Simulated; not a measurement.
**HoAl3Br: a trial structure relaxed**

Aim: relax a trial structure of HoAl3Br and see where it ends.

Computed with an electronic-structure code (DFT PBE, scalar-relativistic, plane waves, PAW; 4f electrons in the core of a trivalent norm-conserving potential, unless a step's input says otherwise).

1 further run of the same task is left out (it didn't finish). Runs told in other sessions of the task aren't counted.

**1. The system as given**

The structure is tetragonal, space group P4mm (No. 99). Conventional cell: a = 4.413 Å, b = 4.413 Å, c = 4.520 Å, α = 90.00°, β = 90.00°, γ = 90.00°. Ho (site symmetry 4mm) is surrounded by 5 Al at 2.06 to 2.21 Å. Around Al (site symmetry 2mm) lie 2 Ho at 2.21 Å and 4 Br at 3.08 to 3.24 Å and 8 Al at 3.12 to 3.17 Å. Al (site symmetry 4mm) has 1 Ho at 2.06 Å in its first shell of neighbours. Br (site symmetry 4mm) has 12 Al at 3.08 to 3.24 Å in its first shell of neighbours.

Coordinates:

```
CELL_PARAMETERS angstrom
4.41308 0.00000 0.00000
0.00000 4.41308 0.00000
0.00000 0.00000 4.52011
ATOMIC_POSITIONS crystal
Ho 0.00000 0.00000 0.01492
Al 0.50000 0.00000 0.97414
Al 0.00000 0.50000 0.97414
Al 0.00000 0.00000 0.47165
Br 0.50000 0.50000 0.49995
```

A structure generator made this guess: species swapped into a database cell of KNbO3 (P4mm, No. 99), with Br on the K sites, Ho on the Nb sites and Al on the O sites. Lengths come from tabulated atomic sizes and are only a guess.

**2. Probe: one point on a coarse mesh**

input.yaml reads:

```yaml
crystal:
  lattice:
    - [4.41308406, 0.0, 0.0]
    - [0.0, 4.41308406, 0.0]
    - [0.0, 0.0, 4.52010633]
  atoms:
    - { symbol: Ho, position: [0.0, 0.0, 0.01491577] }
    - { symbol: Al, position: [0.5, 0.0, 0.97414231] }
    - { symbol: Al, position: [0.0, 0.5, 0.97414231] }
    - { symbol: Al, position: [0.0, 0.0, 0.47164604] }
    - { symbol: Br, position: [0.5, 0.5, 0.49995452] }
basis:
  ecutwfc: 690
kpoints:
  mp_grid: { grid: [4, 4, 4] }
hamiltonian:
  xc: pbe
  pseudopotentials:
    kind: paw
    paw: { Ho: "pseudopotentials/pbe/nc/lanthanide_3plus/Ho.nc.paw" }
scf:
  occupations: { method: gaussian, width: 0.1 }
  lower_state_search: "off"
output:
  forces: true
  stress: true
  eigenvalues: true
```

On the command line:

```
$ dft run input.yaml --threads 1 --pin off --max-ram 2560MiB --backend cpu --events-out ev --progress --plain --runs-dir out
```

Log, shortened:

```text
[...]
SCF converged after 9 iterations
Free energy (F): -5583.265275 eV
[...]
E sigma→0 (E₀):  -5583.247761 eV
Entropy (-TS):   -0.035027 eV (-7.005 meV/atom)
Fermi energy:    9.777296 eV
[...]
--- Forces (eV/Å), atoms counted from 1 ---
  atom   1  Ho    -0.00000000    -0.00000000    -4.87945088
  atom   2  Al    -0.00000000     0.00000000    -0.86857881
  atom   3  Al    -0.00000000     0.00000000    -0.86857881
  atom   4  Al     0.00000000     0.00000000     7.05541588
  atom   5  Br    -0.00000000     0.00000000    -0.43875693
[...]
--- Stress (GPa, compression-positive) ---
       49.106862      -0.000000       0.000000
       -0.000000      49.106862      -0.000000
        0.000000      -0.000000      49.131856
  P = ⅓ Tr σ = 49.1152 GPa (491.152 kbar)
--- Band table (eV; the first three rows and the last of 18) ---
  k-point 0: bands = ["-37.6636", "-13.3829", "-13.3086", "-13.3086", "-6.5167", "3.0294", "5.0383", "5.1200", "5.1200", "5.8891", "5.9404", "10.0621", "10.0621", "10.2443", "12.2934", "12.4557", "12.4557", "13.3276", "13.9042"]
[...]
```

Run time: 14 s. Hardware: 1 thread of Intel Xeon at 2.50GHz (Skylake/Cascade Lake), shared host; peak memory 0.36 GiB.

Read-out: pressure 49.1 GPa, largest force 7.06 eV/Å, gap on this mesh none (metal). A guess like this is first relaxed loosely on the coarse mesh.

[end of part 1 of 3]
